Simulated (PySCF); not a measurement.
# From one method to the next for MgIn

What do other methods print for MgIn?

Computed with PySCF 2.14.0. Level: method and basis as typed in the scripts.

7 further runs of the same task are left out: 7 that didn't finish.

**1. The system as given**

MgIn: 2 atoms, charge 0, spin multiplicity 2.

Bond lengths: Mg1–In2 2.745 Å.

**2. The base run**

The input, input.py:

```python
from pyscf import gto, dft

mol = gto.M(
    atom='Mg 0 0 0; In 0 0 2.745',
    basis='lanl2dz',
    ecp={'Mg': 'lanl2dz', 'In': 'lanl2dz'},
    charge=0,
    spin=1,
    symmetry=True,
    verbose=4,
)
mf = dft.UKS(mol, xc='mn15l')
mf = mf.newton()
mf.kernel()
mf.dip_moment()
print('orbital energies (hartree):', [e[max(0, n-3):n+3].round(4) for e, n in zip(mf.mo_energy, mol.nelec)])
```

On the command line:

```sh
$ OMP_NUM_THREADS=1 python input.py
```

The log of the run:

```text
PySCF version 2.14.0

[INPUT] verbose = 4
[INPUT] num. atoms = 2
[INPUT] num. electrons = 5
[INPUT] charge = 0
[INPUT] spin (= nelec alpha-beta = 2S) = 1
[INPUT] symmetry True subgroup None
[INPUT] Mole.unit = angstrom
[INPUT] Symbol           X                Y                Z      unit          X                Y                Z       unit  Magmom
[INPUT]  1 Mg     0.000000000000   0.000000000000   0.000000000000 AA    0.000000000000   0.000000000000   0.000000000000 Bohr   0.0
[INPUT]  2 In     0.000000000000   0.000000000000   2.745000000000 AA    0.000000000000   0.000000000000   5.187298211931 Bohr   0.0

nuclear repulsion = 1.15667149927869
point group symmetry = Coov
symmetry origin: [0.        0.        4.1668461]
symmetry axis x: [1. 0. 0.]
symmetry axis y: [0. 1. 0.]
symmetry axis z: [0. 0. 1.]
num. orbitals of irrep A1 = 8
num. orbitals of irrep E1x = 4
num. orbitals of irrep E1y = 4
number of shells = 8
number of NR pGTOs = 24
number of NR cGTOs = 16
basis = lanl2dz
ecp = {'Mg': 'lanl2dz', 'In': 'lanl2dz'}
Freeze 0 electrons in irreps []
    5 free electrons in irreps A1 E1x E1y

******** <class 'pyscf.soscf.newton_ah.SecondOrderSymAdaptedUKS'> ********
method = SecondOrderSymAdaptedUKS
initial guess = minao
damping factor = 0
level_shift factor = 0
DIIS = <class 'pyscf.scf.diis.CDIIS'>
diis_start_cycle = 1
diis_space = 8
diis_damp = 0
SCF conv_tol = 1e-09
SCF conv_tol_grad = None
SCF max_cycles = 50
direct_scf = True
direct_scf_tol = 1e-13
number electrons alpha = 3  beta = 2
XC library pyscf.dft.libxc version 7.0.0
    S. Lehtola, C. Steigemann, M. J.T. Oliveira, and M. A.L. Marques.,  SoftwareX 7, 1–5 (2018)
XC functionals = mn15l
    H. S. Yu, X. He, and D. G. Truhlar.,  J. Chem. Theory Comput. 12, 1280-1293 (2016)
    H. S. Yu, X. He, and D. G. Truhlar.,  J. Chem. Theory Comput. 12, 1280-1293 (2016)
radial grids:
    Treutler-Ahlrichs [JCP 102, 346 (1995); DOI:10.1063/1.469408] (M4) radial grids

becke partition: Becke, JCP 88, 2547 (1988); DOI:10.1063/1.454033
pruning grids: <function nwchem_prune>
grids dens level: 3
symmetrized grids: True
atomic radii adjust function: <function treutler_atomic_radii_adjust>
small_rho_cutoff = 0
******** <class 'pyscf.dft.uks_symm.SymAdaptedUKS'> Newton solver flags ********
SCF tol = 1e-09
conv_tol_grad = None
max. SCF cycles = 50
direct_scf = True
direct_scf_tol = 1e-13
max_cycle_inner = 12
max_stepsize = 0.05
ah_start_tol = 1e+09
ah_level_shift = 0
ah_conv_tol = 1e-12
ah_lindep = 1e-14
ah_start_cycle = 1
ah_max_cycle = 40
ah_grad_trust_region = 2.5
kf_interval = 4
kf_trust_region = 5
canonicalization = True
Set conv_tol_grad to 3.16228e-05
tot grids = 40456

Initial guess E= -2.59467051283629  |g|= 0.128445
macro= 0  E= -2.6317787154886  delta_E= -0.0371082  |g|= 0.128445  2 KF 7 JK
macro= 1  E= -2.63556262489628  delta_E= -0.00378391  |g|= 0.0171216  3 KF 10 JK
macro= 2  E= -2.63590645367406  delta_E= -0.000343829  |g|= 0.00852304  2 KF 7 JK
macro= 3  E= -2.63602753385297  delta_E= -0.00012108  |g|= 5.26815e-05  3 KF 11 JK
macro= 4  E= -2.63602753396571  delta_E= -1.1274e-10  |g|= 1.14354e-05  1 KF 2 JK
Canonicalize SCF orbitals
macro X = 5  E=-2.63602753396571  |g|= 1.14354e-05  total 12 KF 43 JK
converged SCF energy = -2.63602753396571  <S^2> = 0.78045493  2S+1 = 2.0302265

WARN: Orbital degeneracy broken

Dipole moment(X, Y, Z, Debye):  0.00000,  0.00000, -0.83225
orbital energies (hartree): [array([-0.3218, -0.1781, -0.1133, -0.1098, -0.0952, -0.0384]), array([-0.3065, -0.1736, -0.096 , -0.0784, -0.0772])]
```

Wall time 4.3 s (1 thread of Arm Neoverse V1, shared host); peak memory 0.23 GiB.

In short: E(SCF) = -2.636028 Eh, 5 macro-iterations, ⟨S²⟩ = 0.780, μ = 0.83 D.

The bond length is a typed value, not an optimised one.

**3. Blyp**

Variant 1 changes functional: mn15l → blyp.

Edit input.py of step 2 so:

```diff
@@ -11,3 +11,3 @@
 )
-mf = dft.UKS(mol, xc='mn15l')
+mf = dft.UKS(mol, xc='blyp')
 mf = mf.newton()
```

On the command line:

```sh
$ OMP_NUM_THREADS=1 python input.py
```

The log of the run:

```text
[... 47 set-up lines left out, the same as in an earlier log ...]
XC functionals = blyp
    A. D. Becke.,  Phys. Rev. A 38, 3098 (1988)
    C. Lee, W. Yang, and R. G. Parr.,  Phys. Rev. B 37, 785 (1988)
    B. Miehlich, A. Savin, H. Stoll, and H. Preuss.,  Chem. Phys. Lett. 157, 200 (1989)
[... 29 set-up lines left out, the same as in an earlier log ...]
[... 1 set-up line left out, the same as in an earlier log ...]
[... 1 set-up line left out, the same as in an earlier log ...]
[... 1 set-up line left out, the same as in an earlier log ...]
Initial guess E= -2.60085481222234  |g|= 0.135682
macro= 0  E= -2.64798819604188  delta_E= -0.0471334  |g|= 0.135682  2 KF 7 JK
macro= 1  E= -2.64997516331616  delta_E= -0.00198697  |g|= 0.000143497  3 KF 12 JK
macro= 2  E= -2.64997516429815  delta_E= -9.8199e-10  |g|= 1.43905e-05  1 KF 3 JK
Canonicalize SCF orbitals
macro X = 3  E=-2.64997516429815  |g|= 1.43905e-05  total 7 KF 26 JK
converged SCF energy = -2.64997516429815  <S^2> = 0.75230505  2S+1 = 2.0023037

WARN: Orbital degeneracy broken

Dipole moment(X, Y, Z, Debye):  0.00000,  0.00000, -0.77450
orbital energies (hartree): [array([-0.3071, -0.1757, -0.1104, -0.1042, -0.092 , -0.0357]), array([-0.2924, -0.1688, -0.099 , -0.0887, -0.0844])]
```

Run time: 1.8 s. Hardware: 1 thread of Arm Neoverse V1, shared host.

Outcome: E(SCF) = -2.649975 Eh, 3 macro-iterations, ⟨S²⟩ = 0.752, μ = 0.77 D.

**4. Wb97**

Variant 2 changes functional: mn15l → wb97.

Edit input.py of step 2 so:

```diff
@@ -11,3 +11,3 @@
 )
-mf = dft.UKS(mol, xc='mn15l')
+mf = dft.UKS(mol, xc='wb97')
 mf = mf.newton()
```

On the command line:

```sh
$ OMP_NUM_THREADS=1 python input.py
```

The log of the run:

```text
[... 47 set-up lines left out, the same as in an earlier log ...]
XC functionals = wb97
    J.-D. Chai and M. Head-Gordon.,  J. Chem. Phys. 128, 084106 (2008)
[... 29 set-up lines left out, the same as in an earlier log ...]
[... 1 set-up line left out, the same as in an earlier log ...]
[... 1 set-up line left out, the same as in an earlier log ...]
[... 1 set-up line left out, the same as in an earlier log ...]
Initial guess E= -2.59514514235247  |g|= 0.248703
macro= 0  E= -2.63745200833534  delta_E= -0.0423069  |g|= 0.0263976  3 KF 12 JK
macro= 1  E= -2.6381832532575  delta_E= -0.000731245  |g|= 0.000809752  3 KF 10 JK
macro= 2  E= -2.6381835036487  delta_E= -2.50391e-07  |g|= 3.14863e-05  2 KF 9 JK
macro= 3  E= -2.6381835036487  delta_E= -8.88178e-16  |g|= 2.14939e-06  1 KF 2 JK
Canonicalize SCF orbitals
macro X = 4  E=-2.6381835036487  |g|= 2.14939e-06  total 10 KF 38 JK
converged SCF energy = -2.6381835036487  <S^2> = 0.77033489  2S+1 = 2.0202326

WARN: Orbital degeneracy broken

Dipole moment(X, Y, Z, Debye):  0.00000,  0.00000, -1.26171
orbital energies (hartree): [array([-0.4583, -0.2686, -0.2014, -0.0209, -0.0185,  0.0356]), array([-0.4237, -0.2589, -0.0203, -0.0143, -0.0139])]
```

Run time: 2.5 s. Hardware: 1 thread of Arm Neoverse V1, shared host.

Outcome: E(SCF) = -2.638184 Eh, 4 macro-iterations, ⟨S²⟩ = 0.770, μ = 1.26 D.

**5. X3lyp**

Variant 3 changes functional: mn15l → x3lyp.

Edit input.py of step 2 so:

```diff
@@ -11,3 +11,3 @@
 )
-mf = dft.UKS(mol, xc='mn15l')
+mf = dft.UKS(mol, xc='x3lyp')
 mf = mf.newton()
```

On the command line:

```sh
$ OMP_NUM_THREADS=1 python input.py
```

The log of the run:

```text
[... 47 set-up lines left out, the same as in an earlier log ...]
XC functionals = x3lyp
    X. Xu and W. A. Goddard.,  Proc. Natl. Acad. Sci. U. S. A. 101, 2673 (2004)
[... 29 set-up lines left out, the same as in an earlier log ...]
[... 1 set-up line left out, the same as in an earlier log ...]
[... 1 set-up line left out, the same as in an earlier log ...]
[... 1 set-up line left out, the same as in an earlier log ...]
Initial guess E= -2.61574367158906  |g|= 0.122295
macro= 0  E= -2.65622123442482  delta_E= -0.0404776  |g|= 0.122295  2 KF 7 JK
macro= 1  E= -2.65790115307835  delta_E= -0.00167992  |g|= 0.00290821  3 KF 10 JK
macro= 2  E= -2.65790262387842  delta_E= -1.4708e-06  |g|= 0.000102903  2 KF 8 JK
macro= 3  E= -2.65790262387843  delta_E= -3.9968e-15  |g|= 1.21235e-05  1 KF 2 JK
Canonicalize SCF orbitals
macro X = 4  E=-2.65790262387843  |g|= 1.21235e-05  total 9 KF 32 JK
converged SCF energy = -2.65790262387843  <S^2> = 0.75497818  2S+1 = 2.004972

WARN: Orbital degeneracy broken

Dipole moment(X, Y, Z, Debye):  0.00000,  0.00000, -0.94256
orbital energies (hartree): [array([-0.3463, -0.199 , -0.1342, -0.0884, -0.0783, -0.0231]), array([-0.3257, -0.1911, -0.0833, -0.0749, -0.0695])]
```

It took 2.5 s on 1 thread of Arm Neoverse V1, shared host.

This run: E(SCF) = -2.657903 Eh, 4 macro-iterations, ⟨S²⟩ = 0.755, μ = 0.94 D.

**6. M06l**

Variant 4 changes functional: mn15l → m06l.

Edit input.py of step 2 so:

```diff
@@ -11,3 +11,3 @@
 )
-mf = dft.UKS(mol, xc='mn15l')
+mf = dft.UKS(mol, xc='m06l')
 mf = mf.newton()
```

On the command line:

```sh
$ OMP_NUM_THREADS=1 python input.py
```

The log of the run:

```text
[... 47 set-up lines left out, the same as in an earlier log ...]
XC functionals = m06l
    Y. Zhao and D. G. Truhlar.,  J. Chem. Phys. 125, 194101 (2006)
    Y. Zhao and D. G. Truhlar.,  J. Chem. Phys. 125, 194101 (2006)
    Y. Zhao and D. G. Truhlar.,  Theor. Chem. Acc. 120, 215 (2008)
[... 29 set-up lines left out, the same as in an earlier log ...]
[... 1 set-up line left out, the same as in an earlier log ...]
[... 1 set-up line left out, the same as in an earlier log ...]
[... 1 set-up line left out, the same as in an earlier log ...]
Initial guess E= -2.61227291791919  |g|= 0.0952776
macro= 0  E= -2.64397943579732  delta_E= -0.0317065  |g|= 0.127279  3 KF 19 JK
macro= 1  E= -2.64682762591692  delta_E= -0.00284819  |g|= 0.0106196  3 KF 9 JK
macro= 2  E= -2.64686727135798  delta_E= -3.96454e-05  |g|= 3.97812e-05  3 KF 11 JK
macro= 3  E= -2.64686727138985  delta_E= -3.18727e-11  |g|= 8.53547e-06  1 KF 2 JK
Canonicalize SCF orbitals
macro X = 4  E=-2.64686727138985  |g|= 8.53547e-06  total 11 KF 46 JK
converged SCF energy = -2.64686727138985  <S^2> = 0.75267156  2S+1 = 2.0026698

WARN: Orbital degeneracy broken

Dipole moment(X, Y, Z, Debye):  0.00000,  0.00000, -1.02795
orbital energies (hartree): [array([-0.3205, -0.1847, -0.1162, -0.1052, -0.0938, -0.032 ]), array([-0.3041, -0.1702, -0.0941, -0.0873, -0.0857])]
```

Run time: 4.4 s. Hardware: 1 thread of Arm Neoverse V1, shared host.

This run: E(SCF) = -2.646867 Eh, 4 macro-iterations, ⟨S²⟩ = 0.753, μ = 1.03 D.

**7. Pw91**

Variant 5 changes functional: mn15l → pw91.

Edit input.py of step 2 so:

```diff
@@ -11,3 +11,3 @@
 )
-mf = dft.UKS(mol, xc='mn15l')
+mf = dft.UKS(mol, xc='pw91')
 mf = mf.newton()
```

On the command line:

```sh
$ OMP_NUM_THREADS=1 python input.py
```

The log of the run:

```text
[... 47 set-up lines left out, the same as in an earlier log ...]
XC functionals = pw91
    J. P. Perdew. In P. Ziesche and H. Eschrig, editors, Proceedings of the 75. WE-Heraeus-Seminar and 21st Annual International Symposium on Electronic Structure of Solids, 11. Berlin, 1991. Akademie Verlag.
    J. P. Perdew, J. A. Chevary, S. H. Vosko, K. A. Jackson, M. R. Pederson, D. J. Singh, and C. Fiolhais.,  Phys. Rev. B 46, 6671 (1992)
    J. P. Perdew, J. A. Chevary, S. H. Vosko, K. A. Jackson, M. R. Pederson, D. J. Singh, and C. Fiolhais.,  Phys. Rev. B 48, 4978 (1993)
    J. P. Perdew. In P. Ziesche and H. Eschrig, editors, Proceedings of the 75. WE-Heraeus-Seminar and 21st Annual International Symposium on Electronic Structure of Solids, 11. Berlin, 1991. Akademie Verlag.
    J. P. Perdew, J. A. Chevary, S. H. Vosko, K. A. Jackson, M. R. Pederson, D. J. Singh, and C. Fiolhais.,  Phys. Rev. B 46, 6671 (1992)
    J. P. Perdew, J. A. Chevary, S. H. Vosko, K. A. Jackson, M. R. Pederson, D. J. Singh, and C. Fiolhais.,  Phys. Rev. B 48, 4978 (1993)
[... 29 set-up lines left out, the same as in an earlier log ...]
[... 1 set-up line left out, the same as in an earlier log ...]
[... 1 set-up line left out, the same as in an earlier log ...]
[... 1 set-up line left out, the same as in an earlier log ...]
Initial guess E= -2.62946675485083  |g|= 0.135748
macro= 0  E= -2.67660194878235  delta_E= -0.0471352  |g|= 0.0273611  3 KF 13 JK
macro= 1  E= -2.67949603952368  delta_E= -0.00289409  |g|= 0.0229228  2 KF 6 JK
macro= 2  E= -2.67966209602291  delta_E= -0.000166056  |g|= 0.000190867  2 KF 8 JK
macro= 3  E= -2.67966209688693  delta_E= -8.64018e-10  |g|= 1.42903e-05  1 KF 3 JK
Canonicalize SCF orbitals
macro X = 4  E=-2.67966209688693  |g|= 1.42903e-05  total 9 KF 35 JK
converged SCF energy = -2.67966209688693  <S^2> = 0.75489665  2S+1 = 2.0048907

WARN: Orbital degeneracy broken

Dipole moment(X, Y, Z, Debye):  0.00000,  0.00000, -0.82569
orbital energies (hartree): [array([-0.3162, -0.1843, -0.121 , -0.1152, -0.0999, -0.0444]), array([-0.2993, -0.176 , -0.1067, -0.0956, -0.0896])]
```

It took 2.3 s on 1 thread of Arm Neoverse V1, shared host.

Result: E(SCF) = -2.679662 Eh, 4 macro-iterations, ⟨S²⟩ = 0.755, μ = 0.83 D.

**8. Side by side**

| run | E(SCF) (hartree) | from base (eV) | cycles | gap, α spin (eV) | SCF dipole (D) |
| --- | --- | --- | --- | --- | --- |
| base | -2.636028 | 0 | 5 macro | 0.10 | 0.83 |
| blyp | -2.649975 | not comparable | 3 macro | 0.17 | 0.77 |
| wb97 | -2.638184 | not comparable | 4 macro | 4.91 | 1.26 |
| x3lyp | -2.657903 | not comparable | 4 macro | 1.25 | 0.94 |
| m06l | -2.646867 | not comparable | 4 macro | 0.30 | 1.03 |
| pw91 | -2.679662 | not comparable | 4 macro | 0.16 | 0.83 |

Wall time on 1 thread of Arm Neoverse V1, shared host, start-up included: base 4.3 s; blyp 1.8 s; wb97 2.5 s; x3lyp 2.5 s; m06l 4.4 s; pw91 2.3 s.

The α-spin gap between the frontier levels is 0.1 eV with mn15l (0 % exact exchange) and 1.2 eV with x3lyp (22 %): exact exchange opens it. A lower total energy from another functional means nothing by itself.
